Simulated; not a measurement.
# TiF4: reading failed and doubtful runs

Aim: try 3 inputs for TiF4 as typed, read how each ends, and find what has to change.

Computed with an electronic-structure code, Gaussian basis. Level: the settings change from run to run.

## (1) The geometry

The structure was relaxed beforehand with PBE0-D4 in a triple-zeta def2 set.

5 atoms, charge 0, spin multiplicity 1.

Atoms are counted from 1 here; the program's logs count them from 0.

Bond lengths: F1–Ti2 1.740 Å, Ti2–F3 1.740 Å, Ti2–F4 1.739 Å, Ti2–F5 1.739 Å. Angles: F1–Ti2–F3 109.5°, F1–Ti2–F4 109.5°, F1–Ti2–F5 109.5°, F3–Ti2–F4 109.5°, F3–Ti2–F5 109.5°, F4–Ti2–F5 109.5°.

## (2) Attempt 1

File in.yaml:

```yaml
crystal:
  periodic: [false, false, false]
  atoms:
    - {symbol: F, position_ang: [0.257072, -0.743401, 1.361990]}
    - {symbol: Ti, position_ang: [-0.042126, 0.087107, -0.008178]}
    - {symbol: F, position_ang: [-1.174188, 1.101253, 0.070446]}
    - {symbol: F, position_ang: [-0.317533, -1.206980, -1.189221]}
    - {symbol: F, position_ang: [1.631008, 0.643119, -0.564806]}
basis:
  gaussian: {orbitals: cc-pVDZ, final_grid: {core_spheres: 5, valence_spheres: 4, degree: 11}}
hamiltonian: {xc: {name: BHLYP}, dispersion: d3bj}
accuracy: high
scf: {lower_state_search: light}
relax: {f_tol: 0.001, max_steps: 1}
output: {forces: true}
```

Command:

```
dft run in.yaml --threads 4 --pin off --events-out ev --progress --plain --max-ram 10444MiB
```

Log:

```text
Functional definition: BHLYP
  name "BHLYP"
  cite "Becke, J. Chem. Phys. 98, 1372 (1993) doi:10.1063/1.464304"
  cite "Becke, Phys. Rev. A 38, 3098 (1988) doi:10.1103/PhysRevA.38.3098"
  cite "Lee, Yang & Parr, Phys. Rev. B 37, 785 (1988) doi:10.1103/PhysRevB.37.785"
  parameter a = 0.5
  exchange = (1 - a)*b88_x + a*exact_x
  correlation = lyp_c
2262 factors; integrals over basis functions are off by at most 2.2e-9 eV
mean field evaluation 1: about -33977.1048 eV, gradient 6.6e1 eV
mean field evaluation 2: about -33934.5478 eV, gradient 1.9e2 eV
mean field evaluation 4: about -33984.5284 eV, gradient 6.0e0 eV
mean field evaluation 8: about -33984.6799 eV, gradient 6.3e-1 eV
mean field evaluation 16: about -33984.6806 eV, gradient 2.2e-4 eV
mean field -33984.68060700 eV, -1248.9139766635 hartree, gradient 1.9e-8 eV, S^2 0.000000; 0 other end points of the search recorded, 0 dependent functions left out
the calculation of the forces begins
reference -33984.68063161 eV, -1248.9139775677 hartree; 29, 29 occupied and 70, 70 virtual orbitals, 2262 factors
relax step   1: F+E_penalty+E_count = -33984.78926997 eV  Δ(F+E_penalty+E_count) = +0.000e0 eV  max|allowed force component| = 1.144e1 eV/Å  Δτ_max = 0.0000 Å  (37 SCF iters, accepted)
Error: geometry relaxation did not converge after 1 steps: max|allowed force component| = 1.14e1 eV/Å (threshold 1.0e-3). Raise `relax.max_steps` over both its present limit and 1, loosen `relax.f_tol`, or start from a geometry closer to equilibrium. Where this run's directory can be resumed (`checkpoint.write`), a resume goes on for up to `relax.max_steps` more
```

Wall time 6.5 s (4 threads of Arm Neoverse V1, shared host); peak memory 0.42 GiB.

Diagnosis: It stopped unconverged. The relaxation is allowed too few steps for its threshold. The start was also shaken off the relaxed geometry, so there is far to go. Fix: raise relax.max_steps.

## (3) Attempt 2

File in.yaml:

```yaml
crystal:
  periodic: [false, false, false]
  atoms:
    - {symbol: F, position_ang: [0.350022, -1.457981, 2.925618]}
    - {symbol: Ti, position_ang: [0.018630, -0.027717, -0.015512]}
    - {symbol: F, position_ang: [-2.343612, 2.253388, 0.134368]}
    - {symbol: F, position_ang: [-0.789197, -2.296865, -2.252405]}
    - {symbol: F, position_ang: [2.858457, 1.389902, -0.870493]}
basis:
  gaussian: {orbitals: aug-cc-pVDZ}
hamiltonian: {xc: {name: PBE0}}
scf: {lower_state_search: off}
```

Same command.

Log:

```text
Functional definition: PBE0
  name "PBE0"
  cite "Adamo & Barone, J. Chem. Phys. 110, 6158 (1999) doi:10.1063/1.478522"
  cite "Perdew, Burke & Ernzerhof, Phys. Rev. Lett. 77, 3865 (1996) doi:10.1103/PhysRevLett.77.3865"
  parent pbe
  parameter a = 0.25
  parameter kappa = 0.804
  parameter beta = 0.06672455060314922
  exchange = (1 - a)*pbe_x(kappa = kappa, mu = beta*pi^2/3) + a*exact_x
  correlation = pbe_c(beta = beta)
these checks for a lower state are left out or cut short: stability, starts, cluster_reference, orbital_swaps, neighbouring_geometries, increment
1418 factors; their error is unknown
mean field evaluation 1: about -33909.9145 eV, gradient 1.0e2 eV
mean field evaluation 2: about -31848.4860 eV, gradient 6.8e2 eV
mean field evaluation 4: about -32913.9870 eV, gradient 5.9e2 eV
mean field evaluation 8: about -33953.4144 eV, gradient 1.0e1 eV
mean field evaluation 16: about -33953.8215 eV, gradient 2.8e-6 eV
mean field -33953.82146154 eV, -1247.7799239847 hartree, gradient 2.8e-6 eV, S^2 0.000000; 0 other end points of the search recorded, 0 dependent functions left out
reference -33953.82152071 eV, -1247.7799261592 hartree; 29, 29 occupied and 122, 122 virtual orbitals, 1418 factors
Total energy: -33953.82152071 eV, -1247.7799261592 hartree
Checks for a lower state left out: stability, starts, cluster_reference, orbital_swaps, neighbouring_geometries, increment
```

Run time: 2.1 s. Hardware: 4 threads of Arm Neoverse V1, shared host.

Diagnosis: The run converged, but a converged run isn't a right one. The coordinates are in bohr but typed as ångström. The shortest distance is 3.29 Å (Ti2–F5), against 1.74 Å in the relaxed molecule. Its energy is no property of the relaxed molecule. Cure: take the coordinates from the file in ångström.

## (4) Attempt 3

File in.yaml:

```yaml
crystal:
  periodic: [false, false, false]
  atoms:
    - {symbol: F, position_ang: [0.185223, -0.771530, 1.548170]}
    - {symbol: Ti, position_ang: [0.009858, -0.014667, -0.008209]}
    - {symbol: F, position_ang: [-1.240185, 1.192441, 0.071105]}
    - {symbol: F, position_ang: [-0.417625, -1.215448, -1.191921]}
    - {symbol: D, position_ang: [1.512630, 0.735504, -0.460645]}
basis:
  gaussian: {orbitals: def2-TZVPD}
magnetization: {spin_polarized: true, initial_magnetization: 2}
hamiltonian: {xc: {name: wPBEh}}
scf: {lower_state_search: off}
```

Launched as before.

Log:

```text
Error: YAML parse error: error: line 8 column 16: `D` is not an element symbol (H … Og, case-exact)
  --> <input>:8:16
   |
 6 |     - {symbol: F, position_ang: [-1.240185, 1.192441, 0.071105]}
 7 |     - {symbol: F, position_ang: [-0.417625, -1.215448, -1.191921]}
 8 |     - {symbol: D, position_ang: [1.512630, 0.735504, -0.460645]}
   |                ^ `D` is not an element symbol (H … Og, case-exact)
 9 | basis:
10 |   gaussian: {orbitals: def2-TZVPD}
   |
```

Run time: 0.05 s. Hardware: 4 threads of Arm Neoverse V1, shared host.

**Diagnosis.** Refused before any calculation. An element symbol is wrong. It also asks for charge 0 and multiplicity 3, another species or state than the molecule above. To mend it, correct the symbol, and set charge and spin to those of the species named.

## (5) Summary

```
attempt             level          ended                                                      cause    time
      1     BHLYP/cc-pVDZ  not converged  the relaxation is allowed too few steps for its threshold   6.5 s
      2  PBE0/aug-cc-pVDZ      converged          the coordinates are in bohr but typed as ångström   2.1 s
      3  wPBEh/def2-TZVPD        refused                                 an element symbol is wrong  0.05 s
```

1 not converged, 1 converged, 1 refused. A refusal costs next to no computing time. The dangerous case is the input that converges on a wrong geometry, charge, spin, basis or grid: often only a look at the input shows it.
